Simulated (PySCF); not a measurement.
# From one method to the next for RaP (quartet), part 3 of 3

PySCF 2.14.0; each run moves one setting of the base script, with the edits that it forces. Earlier steps stand in the parts before.

## Step 6: Wb97x (ROKS)

Run 4 changes functional: none (Hartree–Fock) → wb97x; SCF type: ROHF → ROKS; step after the SCF: nevpt2 → analyze.

Input file input.py:

```python
from pyscf import gto, dft

mol = gto.M(
    atom='Ra 0 0 0; P 0 0 3.375',
    basis='crenbl',
    ecp={'Ra': 'crenbl', 'P': 'crenbl'},
    charge=0,
    spin=3,
    verbose=4,
)
mf = dft.ROKS(mol, xc='wb97x')
mf.kernel()
mf.mulliken_pop()
mf.dip_moment()
print('orbital energies (hartree):', mf.mo_energy[..., max(0, mol.nelec[1]-3):mol.nelec[0]+3].round(4))
```

Launch:

```console
python input.py
```

Log:

```text
PySCF version 2.14.0

[INPUT] verbose = 4
[INPUT] num. atoms = 2
[INPUT] num. electrons = 15
[INPUT] charge = 0
[INPUT] spin (= nelec alpha-beta = 2S) = 3
[INPUT] symmetry False subgroup None
[INPUT] Mole.unit = angstrom
[INPUT] Symbol           X                Y                Z      unit          X                Y                Z       unit  Magmom
[INPUT]  1 Ra     0.000000000000   0.000000000000   0.000000000000 AA    0.000000000000   0.000000000000   0.000000000000 Bohr   0.0
[INPUT]  2 P      0.000000000000   0.000000000000   3.375000000000 AA    0.000000000000   0.000000000000   6.377825670407 Bohr   0.0

nuclear repulsion = 7.839662384
number of shells = 22
number of NR pGTOs = 56
number of NR cGTOs = 56
basis = crenbl
ecp = {'Ra': 'crenbl', 'P': 'crenbl'}

******** <class 'pyscf.dft.roks.ROKS'> ********
method = ROKS
initial guess = minao
damping factor = 0
level_shift factor = 0
DIIS = <class 'pyscf.scf.diis.CDIIS'>
diis_start_cycle = 1
diis_space = 8
diis_damp = 0
SCF conv_tol = 1e-09
SCF conv_tol_grad = None
SCF max_cycles = 50
direct_scf = True
direct_scf_tol = 1e-13
num. doubly occ = 6  num. singly occ = 3
XC library pyscf.dft.libxc version 7.0.0
    S. Lehtola, C. Steigemann, M. J.T. Oliveira, and M. A.L. Marques.,  SoftwareX 7, 1–5 (2018)
XC functionals = wb97x
    J.-D. Chai and M. Head-Gordon.,  J. Chem. Phys. 128, 084106 (2008)
radial grids:
    Treutler-Ahlrichs [JCP 102, 346 (1995); DOI:10.1063/1.469408] (M4) radial grids

becke partition: Becke, JCP 88, 2547 (1988); DOI:10.1063/1.454033
pruning grids: <function nwchem_prune>
grids dens level: 3
symmetrized grids: False
atomic radii adjust function: <function treutler_atomic_radii_adjust>
small_rho_cutoff = 0
Set gradient conv threshold to 3.16228e-05
tot grids = 44160
init E= -8.74618456565329
  HOMO = -0.24205692078878  LUMO = -0.0939609376450707  gap/eV = 4.02990
cycle= 1 E= -30.4802947220994  delta_E= -21.7  |g|= 0.622  |ddm|= 19.7
  HOMO = -0.121858915697523  LUMO = -0.00429092975378891  gap/eV = 3.19919
cycle= 2 E= -30.5154891389646  delta_E= -0.0352  |g|= 0.071  |ddm|= 10.5
  HOMO = -0.124350344137693  LUMO = -0.0137741730899767  gap/eV = 3.00893
cycle= 3 E= -30.5165858056031  delta_E= -0.0011  |g|= 0.047  |ddm|= 1.02
  HOMO = -0.129247952548078  LUMO = -0.00977625199510327  gap/eV = 3.25099
cycle= 4 E= -30.5185206625688  delta_E= -0.00193  |g|= 0.0114  |ddm|= 1.21
  HOMO = -0.128678429405362  LUMO = -0.0108019829835314  gap/eV = 3.20758
cycle= 5 E= -30.5186155431101  delta_E= -9.49e-05  |g|= 0.00234  |ddm|= 0.0803
  HOMO = -0.128779040099501  LUMO = -0.0110715620765353  gap/eV = 3.20298
cycle= 6 E= -30.5186322639971  delta_E= -1.67e-05  |g|= 0.000974  |ddm|= 0.146
  HOMO = -0.128798517017376  LUMO = -0.0112386111066843  gap/eV = 3.19897
cycle= 7 E= -30.5186380501857  delta_E= -5.79e-06  |g|= 0.000702  |ddm|= 0.057
  HOMO = -0.128640940998886  LUMO = -0.0114014195902325  gap/eV = 3.19025
cycle= 8 E= -30.5186403774581  delta_E= -2.33e-06  |g|= 0.000303  |ddm|= 0.0316
  HOMO = -0.12853890907503  LUMO = -0.0115097204221529  gap/eV = 3.18453
cycle= 9 E= -30.5186408696416  delta_E= -4.92e-07  |g|= 4.59e-05  |ddm|= 0.0227
  HOMO = -0.12851536052669  LUMO = -0.0115160574710237  gap/eV = 3.18371
cycle= 10 E= -30.5186408810242  delta_E= -1.14e-08  |g|= 1.29e-05  |ddm|= 0.00341
  HOMO = -0.1285121047221  LUMO = -0.0115195879855151  gap/eV = 3.18353
cycle= 11 E= -30.5186408815732  delta_E= -5.49e-10  |g|= 3.66e-06  |ddm|= 0.000492
  HOMO = -0.128511851547188  LUMO = -0.0115201464436753  gap/eV = 3.18351
Extra cycle  E= -30.5186408816123  delta_E= -3.91e-11  |g|= 1.79e-06  |ddm|= 0.000124
converged SCF energy = -30.5186408816123
 ** Mulliken pop  **
pop of  0 Ra 6s          -1.89678
pop of  0 Ra 7s           3.00131
pop of  0 Ra 8s           0.50218
pop of  0 Ra 9s           0.67015
pop of  0 Ra 10s          0.96371
pop of  0 Ra 6px         -0.23135
pop of  0 Ra 6py         -0.23135
pop of  0 Ra 6pz         -0.23730
pop of  0 Ra 7px          1.40077
pop of  0 Ra 7py          1.40077
pop of  0 Ra 7pz          1.42923
pop of  0 Ra 8px          0.80693
pop of  0 Ra 8py          0.80693
pop of  0 Ra 8pz          0.79761
pop of  0 Ra 9px          0.03585
pop of  0 Ra 9py          0.03585
pop of  0 Ra 9pz          0.09867
pop of  0 Ra 10px         0.00280
pop of  0 Ra 10py         0.00280
pop of  0 Ra 10pz         0.01954
pop of  0 Ra 6dxy        -0.00000
pop of  0 Ra 6dyz        -0.00002
pop of  0 Ra 6dz^2       -0.00027
pop of  0 Ra 6dxz        -0.00002
pop of  0 Ra 6dx2-y2     -0.00000
pop of  0 Ra 7dxy        -0.00000
pop of  0 Ra 7dyz         0.00032
pop of  0 Ra 7dz^2        0.00629
pop of  0 Ra 7dxz         0.00032
pop of  0 Ra 7dx2-y2      0.00000
pop of  0 Ra 8dxy         0.00000
pop of  0 Ra 8dyz         0.01006
pop of  0 Ra 8dz^2        0.10225
pop of  0 Ra 8dxz         0.01006
pop of  0 Ra 8dx2-y2      0.00000
pop of  0 Ra 9dxy         0.00000
pop of  0 Ra 9dyz         0.02358
pop of  0 Ra 9dz^2        0.01768
pop of  0 Ra 9dxz         0.02358
pop of  0 Ra 9dx2-y2      0.00000
pop of  1 P 3s           -0.00002
pop of  1 P 4s           -0.19643
pop of  1 P 5s            1.18876
pop of  1 P 6s            0.98615
pop of  1 P 3px          -0.00041
pop of  1 P 3py          -0.00041
pop of  1 P 3pz          -0.00063
pop of  1 P 4px          -0.00462
pop of  1 P 4py          -0.00462
pop of  1 P 4pz          -0.00642
pop of  1 P 5px           0.41428
pop of  1 P 5py           0.41428
pop of  1 P 5pz           0.61432
pop of  1 P 6px           0.54181
pop of  1 P 6py           0.54181
pop of  1 P 6pz           0.94001
 ** Mulliken atomic charges  **
charge of    0Ra =      0.42785
charge of    1P =     -0.42785
Dipole moment(X, Y, Z, Debye): -0.00000, -0.00000, -5.41441
orbital energies (hartree): [-0.7918 -0.6109 -0.2573 -0.1473 -0.1473 -0.1285 -0.0115 -0.0115 -0.0017]
```

It took 2.9 s on 1 thread, shared host.

Outcome: E(SCF) = -30.518641 Eh, 11 cycles, μ = 5.41 D.

## Step 7: Comparison

The summary covers parts 1 to 3.

```
                      run  E(SCF) (hartree)  from base (eV)  cycles  SCF dipole (D)                                                                 after the SCF
                     base        -30.081508               0      13            7.00  NEVPT2 correlation -4.456 eV (from the SCF energy, the CASSCF gain included)
      population analysis        -30.081508          0.0000      13            7.00                                                                           n/a
0.5*hf+0.5*b88,lyp (ROKS)        -30.445750  not comparable      10            6.21                                                                           n/a
                 gradient        -30.081508          0.0000      13            7.00                                                                           n/a
             wb97x (ROKS)        -30.518641  not comparable      11            5.41                                                                           n/a
```

Wall time on 1 thread, shared host, start-up included: base 9.7 s; population analysis 0.71 s; 0.5*hf+0.5*b88,lyp (ROKS) 2.4 s; gradient 1.3 s; wb97x (ROKS) 2.9 s.

A lower total energy from another functional means nothing by itself.
